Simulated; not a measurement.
# C₆H₁₈FN₃Ti: one molecule under many settings

How do the results and run time of C₆H₁₈FN₃Ti respond when the settings are drawn wide?

Program: an electronic-structure code, Gaussian basis. Level of theory: the settings change from run to run. These are calculated values, not measurements.

## Step 1: The molecule

The geometry comes from an earlier relaxation with PBE0-D4 in a triple-zeta def2 set; it is a stationary point, not always the lowest conformer.

SMILES `C[N](C)[Ti]([F])([N](C)C)[N](C)C`, 29 atoms, charge 0, spin multiplicity 1.

Atoms are counted from 1 here; the program's logs count them from 0.

Bond lengths: C1–N2 1.437 Å, C1–H12 1.091 Å, C1–H13 1.100 Å, C1–H14 1.100 Å, N2–C3 1.444 Å, N2–Ti4 1.883 Å, C3–H15 1.099 Å, C3–H16 1.095 Å, C3–H17 1.100 Å, Ti4–F5 1.808 Å, Ti4–N6 1.883 Å, Ti4–N9 1.883 Å, N6–C7 1.437 Å, N6–C8 1.444 Å, C7–H18 1.100 Å, C7–H19 1.091 Å, C7–H20 1.100 Å, C8–H21 1.095 Å and more. Angles: N2–C1–H12 110.3°, N2–C1–H13 111.6°, N2–C1–H14 111.4°, H12–C1–H13 108.3°, H12–C1–H14 108.0°, H13–C1–H14 107.1°, C1–N2–C3 113.3°, C1–N2–Ti4 131.3°, C3–N2–Ti4 115.4°, N2–C3–H15 111.7°, N2–C3–H16 111.0°, N2–C3–H17 111.5°, H15–C3–H16 107.3°, H15–C3–H17 107.7°, H16–C3–H17 107.4°, N2–Ti4–F5 112.0°, N2–Ti4–N6 106.8°, N2–Ti4–N9 106.8° and more.

## Step 2: B3LYP/ANO-RCC-VTZP

This run has atoms shaken by 0.08 Å, D4 dispersion.

The input, in.yaml:

```yaml
crystal:
  periodic: [false, false, false]
  atoms:
    - {symbol: C, position_ang: [-1.719020, -0.556804, 2.165209]}
    - {symbol: N, position_ang: [-0.335650, 0.020319, 1.757012]}
    - {symbol: C, position_ang: [0.273065, 0.753301, 2.598252]}
    - {symbol: Ti, position_ang: [0.730771, -0.185005, 0.188909]}
    - {symbol: F, position_ang: [2.476007, -0.598086, 0.724184]}
    - {symbol: N, position_ang: [0.717292, 1.386722, -0.715234]}
    - {symbol: C, position_ang: [-0.140068, 2.551398, -0.691813]}
    - {symbol: C, position_ang: [1.683235, 1.397075, -1.852307]}
    - {symbol: N, position_ang: [-0.198911, -1.443170, -0.904925]}
    - {symbol: C, position_ang: [-0.858841, -1.448790, -1.886089]}
    - {symbol: C, position_ang: [0.116466, -2.999378, -0.428184]}
    - {symbol: H, position_ang: [-2.011407, -1.036987, 1.279639]}
    - {symbol: H, position_ang: [-1.682517, -1.096635, 3.134130]}
    - {symbol: H, position_ang: [-2.373938, 0.281644, 2.359053]}
    - {symbol: H, position_ang: [0.202748, 0.423439, 3.741069]}
    - {symbol: H, position_ang: [1.152614, 1.159546, 2.463440]}
    - {symbol: H, position_ang: [-0.227460, 1.754323, 2.847026]}
    - {symbol: H, position_ang: [0.513567, 3.491535, -0.498551]}
    - {symbol: H, position_ang: [-0.805550, 2.373534, 0.063319]}
    - {symbol: H, position_ang: [-0.812174, 2.769673, -1.510794]}
    - {symbol: H, position_ang: [2.342541, 0.634845, -1.936160]}
    - {symbol: H, position_ang: [1.059856, 1.503373, -2.758291]}
    - {symbol: H, position_ang: [2.331082, 2.259378, -1.681466]}
    - {symbol: H, position_ang: [-1.821134, -1.899050, -1.883716]}
    - {symbol: H, position_ang: [-0.439604, -1.998581, -2.731470]}
    - {symbol: H, position_ang: [-0.893082, -0.387892, -2.341445]}
    - {symbol: H, position_ang: [0.598829, -3.595501, -1.047225]}
    - {symbol: H, position_ang: [0.769147, -2.972694, 0.444022]}
    - {symbol: H, position_ang: [-0.969946, -3.398646, -0.041035]}
basis:
  gaussian: {orbitals: ANO-RCC-VTZP}
hamiltonian: {xc: {name: B3LYP}, dispersion: d4}
output: {forces: true}
```

Started as:

```console
dft run in.yaml --threads 11 --pin off --events-out ev --progress --plain --max-ram 174080MiB --backend cuda --devices 0, --max-vram 75GiB
```

What it wrote, cut to the lines that bear on the results:

```text
Functional definition: B3LYP
  name "B3LYP"
  cite "Stephens, Devlin, Chabalowski & Frisch, J. Phys. Chem. 98, 11623 (1994) doi:10.1021/j100096a001"
  cite "Becke, Phys. Rev. A 38, 3098 (1988) doi:10.1103/PhysRevA.38.3098"
  cite "Lee, Yang & Parr, Phys. Rev. B 37, 785 (1988) doi:10.1103/PhysRevB.37.785"
  cite "Vosko, Wilk & Nusair, Can. J. Phys. 58, 1200 (1980) doi:10.1139/p80-159"
[...]
3833 factors; their error is unknown
[...]
mean field -36950.31719335 eV, -1357.8991110310 hartree, gradient 3.0e-5 eV, S^2 0.000000; 0 other end points of the search recorded, 0 dependent functions left out
[...]
reference -36950.31773047 eV, -1357.8991307698 hartree; 53, 53 occupied and 558, 558 virtual orbitals, 3833 factors
Total energy: -36951.56649567 eV, -1357.9450220447 hartree
Relativity: scalar
Atom 0 at    -1.719020    -0.556804     2.165209 Å, force     2.617960     2.013531     0.446042 eV/Å
Atom 1 at    -0.335650     0.020319     1.757012 Å, force    -4.368282    -5.203102    -4.775593 eV/Å
Atom 2 at     0.273065     0.753301     2.598252 Å, force    -2.869264     4.371869     9.869731 eV/Å
Atom 3 at     0.730771    -0.185005     0.188909 Å, force     0.882417    -2.265123     1.451770 eV/Å
Atom 4 at     2.476007    -0.598086     0.724184 Å, force    -0.808720     0.073644    -0.418107 eV/Å
Atom 5 at     0.717292     1.386722    -0.715234 Å, force     0.062710     0.683070    -1.897400 eV/Å
[...]
Atom 13 at    -2.373938     0.281644     2.359053 Å, force    -0.305150     0.415503    -0.101615 eV/Å
Atom 14 at     0.202748     0.423439     3.741069 Å, force     0.747635    -0.288480    -1.701306 eV/Å
Atom 15 at     1.152614     1.159546     2.463440 Å, force     5.186366     0.951202    -1.365096 eV/Å
Atom 16 at    -0.227460     1.754323     2.847026 Å, force    -0.444681    -0.242995    -0.552716 eV/Å
Atom 17 at     0.513567     3.491535    -0.498551 Å, force    -1.224016    -1.201247    -0.201061 eV/Å
Atom 18 at    -0.805550     2.373534     0.063319 Å, force    -1.491386     0.087542     2.448360 eV/Å
Atom 19 at    -0.812174     2.769673    -1.510794 Å, force     0.375601    -0.324300    -1.090317 eV/Å
Atom 20 at     2.342541     0.634845    -1.936160 Å, force     1.545571    -2.983192     0.046658 eV/Å
Atom 21 at     1.059856     1.503373    -2.758291 Å, force     0.725316     0.031809     0.032450 eV/Å
Atom 22 at     2.331082     2.259378    -1.681466 Å, force    -0.084784     0.363054    -0.462892 eV/Å
Atom 23 at    -1.821134    -1.899050    -1.883716 Å, force    -1.918649    -0.195356     0.391331 eV/Å
Atom 24 at    -0.439604    -1.998581    -2.731470 Å, force     0.511477    -0.457811    -0.875941 eV/Å
Atom 25 at    -0.893082    -0.387892    -2.341445 Å, force    -0.766892    -1.125304     0.391355 eV/Å
Atom 26 at     0.598829    -3.595501    -1.047225 Å, force     1.630764    -2.337310    -3.822060 eV/Å
Atom 27 at     0.769147    -2.972694     0.444022 Å, force    -0.206918     0.277341     0.289188 eV/Å
Atom 28 at    -0.969946    -3.398646    -0.041035 Å, force     2.716039     0.622297    -1.201783 eV/Å
Dipole moment:    -0.467563     0.067238    -0.265341 e Å
```

Run time: 12 s. Hardware: 1 × H100 with 11 threads of AMD EPYC 7R13, shared host; peak host memory 2.6 GiB.

Largest force 17.898 eV/Å, dipole 2.60 D.

## Step 3: PBEsol/def2-mTZVPP

Options: atoms shaken by 0.03 Å, D4 dispersion.

The input, in.yaml:

```yaml
crystal:
  periodic: [false, false, false]
  atoms:
    - {symbol: C, position_ang: [-1.655566, -0.448691, 2.063700]}
    - {symbol: N, position_ang: [-0.251937, 0.072694, 1.726819]}
    - {symbol: C, position_ang: [0.307249, 0.854198, 2.765121]}
    - {symbol: Ti, position_ang: [0.779375, -0.205238, 0.187451]}
    - {symbol: F, position_ang: [2.432605, -0.735829, 0.589707]}
    - {symbol: N, position_ang: [0.662542, 1.431014, -0.861100]}
    - {symbol: C, position_ang: [-0.102140, 2.627655, -0.705788]}
    - {symbol: C, position_ang: [1.612655, 1.452995, -1.908809]}
    - {symbol: N, position_ang: [-0.051154, -1.535846, -0.840950]}
    - {symbol: C, position_ang: [-0.826741, -1.449553, -2.144512]}
    - {symbol: C, position_ang: [0.079163, -2.891492, -0.365361]}
    - {symbol: H, position_ang: [-2.046370, -1.057426, 1.187339]}
    - {symbol: H, position_ang: [-1.597523, -1.018445, 2.994710]}
    - {symbol: H, position_ang: [-2.288941, 0.381668, 2.244228]}
    - {symbol: H, position_ang: [0.376544, 0.245479, 3.711974]}
    - {symbol: H, position_ang: [1.183780, 1.172869, 2.482262]}
    - {symbol: H, position_ang: [-0.365540, 1.786057, 3.006678]}
    - {symbol: H, position_ang: [0.468211, 3.496698, -0.484870]}
    - {symbol: H, position_ang: [-0.779498, 2.455724, 0.155964]}
    - {symbol: H, position_ang: [-0.758022, 2.762048, -1.540817]}
    - {symbol: H, position_ang: [2.231676, 0.669433, -1.861756]}
    - {symbol: H, position_ang: [1.139653, 1.557248, -2.800509]}
    - {symbol: H, position_ang: [2.319742, 2.381105, -1.757166]}
    - {symbol: H, position_ang: [-1.901072, -1.841096, -1.962557]}
    - {symbol: H, position_ang: [-0.317547, -2.015464, -2.906901]}
    - {symbol: H, position_ang: [-0.935924, -0.365717, -2.374165]}
    - {symbol: H, position_ang: [0.542912, -3.571289, -1.130984]}
    - {symbol: H, position_ang: [0.687459, -2.867051, 0.549780]}
    - {symbol: H, position_ang: [-0.907095, -3.354261, -0.176352]}
basis:
  gaussian: {orbitals: def2-mTZVPP}
hamiltonian: {xc: {name: PBEsol}, dispersion: d4}
```

Launched as before.

What it wrote:

```text
Functional definition: PBEsol
  name "PBEsol"
  cite "Perdew et al., Phys. Rev. Lett. 100, 136406 (2008) doi:10.1103/PhysRevLett.100.136406"
  cite "Perdew, Burke & Ernzerhof, Phys. Rev. Lett. 77, 3865 (1996) doi:10.1103/PhysRevLett.77.3865"
  parent pbesol
  exchange = pbesol_x
  correlation = pbesol_c
3104 factors; their error is unknown
mean field evaluation 1: about -36683.2008 eV, gradient 1.4e2 eV
mean field evaluation 2: about -36188.8236 eV, gradient 5.5e2 eV
mean field evaluation 4: about -36659.0026 eV, gradient 2.1e2 eV
mean field evaluation 8: about -36722.9774 eV, gradient 4.6e-1 eV
mean field -36722.97779307 eV, -1349.5445421671 hartree, gradient 2.7e-5 eV, S^2 0.000000; 0 other end points of the search recorded, 0 dependent functions left out
reference -36722.97785416 eV, -1349.5445444121 hartree; 53, 53 occupied and 280, 280 virtual orbitals, 3104 factors
Total energy: -36723.29888751 eV, -1349.5563421699 hartree
```

It took 2.2 s on 1 × H100 with 11 threads of AMD EPYC 7R13, shared host; peak host memory 0.94 GiB.

## Step 4: B97/aug-cc-pVDZ

Set apart from the defaults: multiplicity 3, coordinates scaled by 0.96, density fitting with def2-universal-jkfit.

The input, in.yaml:

```yaml
crystal:
  periodic: [false, false, false]
  atoms:
    - {symbol: C, position_ang: [-1.562605, -0.423254, 1.975288]}
    - {symbol: N, position_ang: [-0.311695, 0.057640, 1.648759]}
    - {symbol: C, position_ang: [0.261089, 0.822472, 2.652845]}
    - {symbol: Ti, position_ang: [0.715822, -0.191151, 0.182687]}
    - {symbol: F, position_ang: [2.345249, -0.622751, 0.595998]}
    - {symbol: N, position_ang: [0.642398, 1.341119, -0.773305]}
    - {symbol: C, position_ang: [-0.136324, 2.469884, -0.624863]}
    - {symbol: C, position_ang: [1.555898, 1.437626, -1.811318]}
    - {symbol: N, position_ang: [-0.091681, -1.466922, -0.811046]}
    - {symbol: C, position_ang: [-0.814699, -1.385212, -1.982922]}
    - {symbol: C, position_ang: [0.074675, -2.766533, -0.358668]}
    - {symbol: H, position_ang: [-1.942637, -1.007935, 1.194383]}
    - {symbol: H, position_ang: [-1.535318, -1.014365, 2.850163]}
    - {symbol: H, position_ang: [-2.242785, 0.364598, 2.154904]}
    - {symbol: H, position_ang: [0.363509, 0.275836, 3.549624]}
    - {symbol: H, position_ang: [1.220751, 1.150400, 2.374805]}
    - {symbol: H, position_ang: [-0.317269, 1.680235, 2.863675]}
    - {symbol: H, position_ang: [0.453497, 3.328700, -0.451340]}
    - {symbol: H, position_ang: [-0.794678, 2.354055, 0.180906]}
    - {symbol: H, position_ang: [-0.710030, 2.658114, -1.491492]}
    - {symbol: H, position_ang: [2.144025, 0.568361, -1.876842]}
    - {symbol: H, position_ang: [1.072758, 1.563138, -2.741650]}
    - {symbol: H, position_ang: [2.213279, 2.252283, -1.678348]}
    - {symbol: H, position_ang: [-1.790505, -1.770517, -1.860461]}
    - {symbol: H, position_ang: [-0.359050, -1.937015, -2.759785]}
    - {symbol: H, position_ang: [-0.896302, -0.387979, -2.291190]}
    - {symbol: H, position_ang: [0.570002, -3.367352, -1.070871]}
    - {symbol: H, position_ang: [0.648725, -2.787654, 0.522157]}
    - {symbol: H, position_ang: [-0.852613, -3.222796, -0.142603]}
basis:
  gaussian: {orbitals: aug-cc-pVDZ, fitting: {mean_field: def2-universal-jkfit}}
magnetization: {spin_polarized: true, initial_magnetization: 2}
hamiltonian: {xc: {name: B97}}
output: {forces: true}
```

Launched as before.

What it wrote, cut to the lines that bear on the results:

```text
Functional definition: B97
  name "B97"
  cite "Becke, J. Chem. Phys. 107, 8554 (1997) doi:10.1063/1.475007"
[...]
      + integral(e_c_pw_opposite_spin*poly(b97_u_opposite, cos0, cos1, cos2))
1346 factors; integrals over basis functions are off by at most 2.1e-1 eV
[...]
mean field -36810.72839234 eV, -1352.7693172106 hartree, gradient 5.9e-6 eV, S^2 2.006859; 10 other end points of the search recorded, 0 dependent functions left out
[...]
reference -36810.72853557 eV, -1352.7693224743 hartree; 54, 52 occupied and 397, 399 virtual orbitals, 1346 factors
Total energy: -36810.72853557 eV, -1352.7693224743 hartree
Atom 0 at    -1.562605    -0.423254     1.975288 Å, force    -0.495517     0.089189    -0.178420 eV/Å
Atom 1 at    -0.311695     0.057640     1.648759 Å, force    -1.820432    -0.120979     2.133480 eV/Å
[...]
Atom 19 at    -0.710030     2.658114    -1.491492 Å, force    -1.092589     0.525840    -1.689917 eV/Å
Atom 20 at     2.144025     0.568361    -1.876842 Å, force     1.115024    -1.536357    -0.197239 eV/Å
Atom 21 at     1.072758     1.563138    -2.741650 Å, force    -0.861729     0.329617    -1.966494 eV/Å
Atom 22 at     2.213279     2.252283    -1.678348 Å, force     1.243119     1.588272     0.133344 eV/Å
Atom 23 at    -1.790505    -1.770517    -1.860461 Å, force    -1.934869    -0.818534     0.030055 eV/Å
Atom 24 at    -0.359050    -1.937015    -2.759785 Å, force     0.803572    -1.012609    -1.550636 eV/Å
Atom 25 at    -0.896302    -0.387979    -2.291190 Å, force    -0.218372     1.893384    -0.742498 eV/Å
Atom 26 at     0.570002    -3.367352    -1.070871 Å, force     0.882505    -1.298697    -1.327318 eV/Å
Atom 27 at     0.648725    -2.787654     0.522157 Å, force     1.045389    -0.132269     1.611096 eV/Å
Atom 28 at    -0.852613    -3.222796    -0.142603 Å, force    -1.767495    -1.022318     0.395245 eV/Å
Dipole moment:    -0.522361     0.221446    -0.097255 e Å
```

Run time: 63 s. Hardware: 1 × H100 with 11 threads of AMD EPYC 7R13, shared host; peak host memory 1.4 GiB.

Largest force 3.880 eV/Å, dipole 2.76 D, ⟨S²⟩ 2.007.

## Step 5: PBE0-DH/6-31G

This run has atoms shaken by 0.03 Å.

The input, in.yaml:

```yaml
crystal:
  periodic: [false, false, false]
  atoms:
    - {symbol: C, position_ang: [-1.646495, -0.368043, 2.046325]}
    - {symbol: N, position_ang: [-0.280388, 0.047423, 1.690963]}
    - {symbol: C, position_ang: [0.263164, 0.881345, 2.790271]}
    - {symbol: Ti, position_ang: [0.749415, -0.284193, 0.202950]}
    - {symbol: F, position_ang: [2.488883, -0.659150, 0.635452]}
    - {symbol: N, position_ang: [0.651412, 1.393651, -0.770058]}
    - {symbol: C, position_ang: [-0.137042, 2.568790, -0.688427]}
    - {symbol: C, position_ang: [1.635455, 1.517702, -1.902848]}
    - {symbol: N, position_ang: [-0.166049, -1.540474, -0.832980]}
    - {symbol: C, position_ang: [-0.845117, -1.457804, -2.060478]}
    - {symbol: C, position_ang: [0.052796, -2.913828, -0.378237]}
    - {symbol: H, position_ang: [-2.056360, -1.009428, 1.212704]}
    - {symbol: H, position_ang: [-1.609873, -1.063662, 3.015628]}
    - {symbol: H, position_ang: [-2.284021, 0.341769, 2.280444]}
    - {symbol: H, position_ang: [0.420649, 0.283282, 3.693584]}
    - {symbol: H, position_ang: [1.227669, 1.172016, 2.552064]}
    - {symbol: H, position_ang: [-0.327764, 1.785803, 3.005729]}
    - {symbol: H, position_ang: [0.506628, 3.525820, -0.419411]}
    - {symbol: H, position_ang: [-0.857902, 2.386436, 0.190675]}
    - {symbol: H, position_ang: [-0.727769, 2.759662, -1.585051]}
    - {symbol: H, position_ang: [2.173045, 0.584365, -1.936725]}
    - {symbol: H, position_ang: [1.140269, 1.560069, -2.827422]}
    - {symbol: H, position_ang: [2.276602, 2.257853, -1.717038]}
    - {symbol: H, position_ang: [-1.865560, -1.869442, -1.929691]}
    - {symbol: H, position_ang: [-0.437858, -2.017889, -2.862310]}
    - {symbol: H, position_ang: [-0.959014, -0.403718, -2.420265]}
    - {symbol: H, position_ang: [0.598501, -3.469027, -1.138145]}
    - {symbol: H, position_ang: [0.705707, -2.917020, 0.542909]}
    - {symbol: H, position_ang: [-0.883083, -3.306848, -0.154623]}
basis:
  gaussian: {orbitals: 6-31G}
hamiltonian: {xc: {name: PBE0-DH}}
output: {forces: true}
```

Started as:

```console
dft run in.yaml --threads 11 --pin off --events-out ev --progress --plain --max-ram 174080MiB --backend cpu
```

What it wrote, cut to the lines that bear on the results:

```text
Functional definition: PBE0-DH
  name "PBE0-DH"
  cite "Brémond & Adamo, J. Chem. Phys. 135, 024106 (2011) doi:10.1063/1.3604569"
  cite "Perdew, Burke & Ernzerhof, Phys. Rev. Lett. 77, 3865 (1996) doi:10.1103/PhysRevLett.77.3865"
[...]
2213 factors; integrals over basis functions are off by at most 2.2e-4 eV
[...]
mean field -36783.17639193 eV, -1351.7567998711 hartree, gradient 7.5e-6 eV, S^2 0.000000; 0 other end points of the search recorded, 0 dependent functions left out
15 core orbitals not correlated: weight in the atoms' cores, before any rotation towards them, 1.000 or more for the frozen orbitals, at most 0.000 for the correlated occupied ones
reference -36783.17642826 eV, -1351.7568012060 hartree; 38, 38 occupied and 102, 102 virtual orbitals, 2213 factors
second order -46.00145804 eV of doubles, -0.00000000 eV of singles
[...]
Atom 19 at    -0.727769     2.759662    -1.585051 Å, force     0.019533     0.166308    -0.187260 eV/Å
Atom 20 at     2.173045     0.584365    -1.936725 Å, force     0.662711    -0.421171    -0.056546 eV/Å
Atom 21 at     1.140269     1.560069    -2.827422 Å, force    -0.819887     0.648950    -1.441330 eV/Å
Atom 22 at     2.276602     2.257853    -1.717038 Å, force     2.660292     3.353705     0.455866 eV/Å
Atom 23 at    -1.865560    -1.869442    -1.929691 Å, force     0.004662     0.222748    -0.182842 eV/Å
Atom 24 at    -0.437858    -2.017889    -2.862310 Å, force     1.008079    -0.795284    -0.892591 eV/Å
Atom 25 at    -0.959014    -0.403718    -2.420265 Å, force     0.175592    -0.839538     0.520967 eV/Å
Atom 26 at     0.598501    -3.469027    -1.138145 Å, force    -0.140850    -0.406754    -0.105132 eV/Å
Atom 27 at     0.705707    -2.917020     0.542909 Å, force    -0.750966    -0.079305    -0.741046 eV/Å
Atom 28 at    -0.883083    -3.306848    -0.154623 Å, force    -1.666876    -1.418291     0.497814 eV/Å
Dipole moment:    -0.534504    -0.007316    -0.124615 e Å
```

It took 9 s on 11 threads of AMD EPYC 7R13, shared host; peak memory 0.87 GiB.

Largest force 7.508 eV/Å, dipole 2.64 D.

[end of part 1 of 2]
